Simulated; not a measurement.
# CaSnF4: a trial structure relaxed, part 3 of 3

The task: take a trial cell of CaSnF4 to zero force and stress.

DFT PBE, scalar-relativistic, plane waves, PAW. The steps go on from the part before.

### Step 4. Full relaxation

The end of the coarse run is made exact in the group found at a tolerance of 0.06 Å and reduced to its primitive cell.

Contents of input.yaml:

```yaml
crystal:
  lattice:
    - [0.0, 3.4521887339, 3.4521887339]
    - [3.4521887339, 0.0, 3.4521887339]
    - [3.4521887339, 3.4521887339, 0.0]
  atoms:
    - { symbol: Ca, position: [0.0, 0.0, 0.0] }
    - { symbol: Sn, position: [0.75, 0.75, 0.75] }
    - { symbol: F, position: [0.3749175426, 0.8752473723, 0.3749175426] }
    - { symbol: F, position: [0.3749175426, 0.3749175426, 0.8752473723] }
    - { symbol: F, position: [0.8752473723, 0.3749175426, 0.3749175426] }
    - { symbol: F, position: [0.3749175426, 0.3749175426, 0.3749175426] }
basis:
  ecutwfc: 420
kpoints:
  mp_grid: { grid: [8, 8, 8] }
hamiltonian:
  xc: pbe
scf:
  occupations: { method: gaussian, width: 0.02 }
output:
  forces: true
  stress: true
  eigenvalues: true
  write_density: true
  write_potential: true
  elf: true
  volumetric_format: npy
relax:
  adjacent_minimum: "off"
  f_tol: 0.01
  max_steps: 80
  cell: { stress_tol: 0.05 }
```

On the command line:

```sh
> dft run input.yaml --threads 1 --pin off --max-ram 2048MiB --backend cpu --events-out ev --progress --plain --runs-dir out
```

The program printed, cut to the lines that bear on the results:

```text
Warning: RAYON_NUM_THREADS=1 ignored (pool sized by the plan → 1); use --threads N
[...]
Pseudopotentials: kind: paw
Pseudopotential: Ca, paw, valence charge 10, recommended cutoff 420 eV (normal), Ca.paw
Pseudopotential: Sn, paw, valence charge 14, recommended cutoff 420 eV (normal), Sn.paw
Pseudopotential: F, paw, valence charge 7, recommended cutoff 420 eV (normal), F.paw
Functional definition: PBE
[...]
Crystal: 6 atoms, lattice volume = 82.284 Å³
[...]
  cell:  # Å, volume = 82.2837 Å³
    - [0.0, 3.4521887339, 3.4521887339]
    - [3.4521887339, 0.0, 3.4521887339]
    - [3.4521887339, 3.4521887339, 0.0]
  atoms:
    - { symbol: Ca, position: [0.0, 0.0, 0.0] }
    - { symbol: Sn, position: [0.75, 0.75, 0.75] }
    - { symbol: F, position: [0.374917542575, 0.875247372275, 0.374917542575] }
    - { symbol: F, position: [0.374917542575, 0.374917542575, 0.875247372275] }
    - { symbol: F, position: [0.875247372275, 0.374917542575, 0.374917542575] }
    - { symbol: F, position: [0.374917542575, 0.374917542575, 0.374917542575] }
```

Run time: 21 s. Hardware: 1 thread of Arm Neoverse V1, shared host; peak memory 0.36 GiB.

The steps of the relaxation:

```
step  energy from step 1 (eV/cell)  largest force component (eV/Å)  pressure (GPa)  volume (Å³)
   1                        0.0000                          0.0018           -0.05        82.28
   2                        0.0000                          0.0018           -0.05        82.28
```

Step 1 is the start. Step 2 repeats the geometry before it on a plane-wave basis chosen anew for that cell, so its energy need not be comparable with the rows above.

Lengths and angles in the start's conventional setting:

|  | before | after | change |
| --- | --- | --- | --- |
| a (Å) | 6.904 | 6.904 | 0.0 % |
| b (Å) | 6.904 | 6.904 | 0.0 % |
| c (Å) | 6.904 | 6.904 | 0.0 % |
| volume (Å³/atom) | 13.71 | 13.71 | 0.0 % |
| shortest distance (Å) | 2.439 | 2.439 | 0.0 % |
| space group (0.01 Å) | F-43m | F-43m | same |

Forces and stress were held to the start's 24 operations: a distortion of lower symmetry was not tested.

The maps below are laid out on this run's own conventional cell (a, b, c = 6.904, 6.904, 6.904 Å).

Density in a lattice plane of the grid's cell (edges 6.90 and 6.90 Å, at 0.125 of the third edge), which holds F.

Ten even steps from '0' (0.06 e/Å³) to '9' (10.63 e/Å³):
```
000000001210000000000000
000000016961000000000000
000000016961000000000000
000000002210000000000000
000000000000000000000000
001220000000000000000000
016961000000000000000000
016961000000000000000000
001210000000000000000000
000000000000000000000000
000000000000000000001210
000000000000000000016961
000000000000000000016961
000000000000000000002210
000000000000000000000000
000000000000001220000000
000000000000016961000000
000000000000016961000000
000000000000001210000000
000000000000000000000000
```
Columns run along the first of these edges and rows up along the second, over one cell in 24 and 20 even steps from the bottom left corner. Atoms in the plane (fractional): F at (0.13, 0.63), F at (0.63, 0.13), F at (0.37, 0.87), F at (0.87, 0.37).

ELF in the same plane.

Values, 12 rows by 12 columns:
```
0.34 0.09 0.03 0.60 0.76 0.80 0.50 0.03 0.08 0.18 0.13 0.10
0.03 0.03 0.03 0.52 0.80 0.76 0.55 0.08 0.24 0.34 0.37 0.13
0.17 0.60 0.51 0.01 0.52 0.60 0.17 0.18 0.34 0.34 0.34 0.18
0.55 0.76 0.79 0.51 0.03 0.03 0.03 0.13 0.37 0.34 0.24 0.08
0.50 0.79 0.76 0.60 0.03 0.09 0.34 0.09 0.13 0.18 0.08 0.03
0.02 0.50 0.55 0.17 0.03 0.34 0.67 0.34 0.03 0.17 0.55 0.50
0.50 0.03 0.08 0.18 0.13 0.10 0.34 0.09 0.03 0.60 0.76 0.80
0.55 0.08 0.24 0.34 0.37 0.13 0.03 0.03 0.03 0.52 0.80 0.76
0.17 0.18 0.34 0.34 0.34 0.18 0.17 0.60 0.51 0.01 0.52 0.60
0.03 0.13 0.37 0.34 0.24 0.08 0.55 0.76 0.79 0.51 0.03 0.03
0.34 0.09 0.13 0.18 0.08 0.03 0.50 0.79 0.76 0.60 0.03 0.09
0.67 0.34 0.03 0.17 0.55 0.50 0.02 0.50 0.55 0.17 0.03 0.34
```
Columns run along the first of these edges and rows up along the second, over one cell in 12 and 12 even steps from the bottom left corner. Atoms in the plane (fractional): F at (0.13, 0.63), F at (0.63, 0.13), F at (0.37, 0.87), F at (0.87, 0.37).

Both are smooth fields of the valence electrons: close to the nuclei they are not physical.

Maxima of ELF outside the ion cores: 0.85 in the shell around F, 0.6 Å from F.

### Step 5. Variant: ecutrho_ratio 9, occupations.method fermi_dirac, occupations.width 0.1

Edit input.yaml of step 4 so:

```diff
@@ -14,2 +14,3 @@
   ecutwfc: 420
+  ecutrho_ratio: 9
 kpoints:
@@ -19,11 +20,7 @@
 scf:
-  occupations: { method: gaussian, width: 0.02 }
+  occupations: { method: fermi_dirac, width: 0.1 }
 output:
   forces: true
+  eigenvalues: true
   stress: true
-  eigenvalues: true
-  write_density: true
-  write_potential: true
-  elf: true
-  volumetric_format: npy
 relax:
```

On the command line:

```sh
> dft run input.yaml --threads 1 --pin off --max-ram 2048MiB --backend cpu --events-out ev --progress --plain --runs-dir out
```

The program printed, cut to the lines that bear on the results:

```text
Warning: RAYON_NUM_THREADS=1 ignored (pool sized by the plan → 1); use --threads N
[...]
[... 5 set-up lines as earlier in the session ...]
[...]
Crystal: 6 atoms, lattice volume = 82.284 Å³
[...]
  cell:  # Å, volume = 82.2837 Å³
    - [0.0, 3.4521887339, 3.4521887339]
    - [3.4521887339, 0.0, 3.4521887339]
    - [3.4521887339, 3.4521887339, 0.0]
  atoms:
    - { symbol: Ca, position: [0.0, 0.0, 0.0] }
    - { symbol: Sn, position: [0.75, 0.75, 0.75] }
    - { symbol: F, position: [0.374917542575, 0.875247372275, 0.374917542575] }
    - { symbol: F, position: [0.374917542575, 0.374917542575, 0.875247372275] }
    - { symbol: F, position: [0.875247372275, 0.374917542575, 0.374917542575] }
    - { symbol: F, position: [0.374917542575, 0.374917542575, 0.374917542575] }
```

Wall time 21 s (1 thread of Arm Neoverse V1, shared host); peak memory 0.43 GiB.

| run | ending | energy change | pressure (GPa) | gap (eV) | force (eV/Å) | cycles | time |
| --- | --- | --- | --- | --- | --- | --- | --- |
| step 4 | converged | 0 | 0.0 | 0.98 | 0.00 | - | 21 s |
| variant | converged | +0.2 meV/atom (σ→0) | 0.0 | 0.99 | 0.00 | 15 | 21 s |

Changing the numerical grids and smearing leaves the energy as it was (+0.2 meV/atom).

### Step 6. Summary of results

What follows sums up all 3 parts. Changes of volume or cell count from the first structure of part 1.

```
                                                                       quantity                                                                      value
                                         symmetry at the end (tolerance 0.02 Å)                                                space group F-43m (No. 216)
                                                              conventional cell  a = 6.904 Å, b = 6.904 Å, c = 6.904 Å, α = 90.00°, β = 90.00°, γ = 90.00°
                                                                         volume                                                              13.71 Å³/atom
energy over the elements (uncorrected; H, N, O, F and Cl as molecules), grey Sn                                                              -1.59 eV/atom
                                                                gap on the mesh                                                                    0.98 eV
```

What this shows: The space group F-43m (No. 216) is kept, and the volume per atom shrinks by 9.6 % from the first guess. It lies below the elements, which doesn't yet make it stable: competing phases were not computed in this session. No finished test with a distortion of lower symmetry is shown, so the end may be a saddle point.
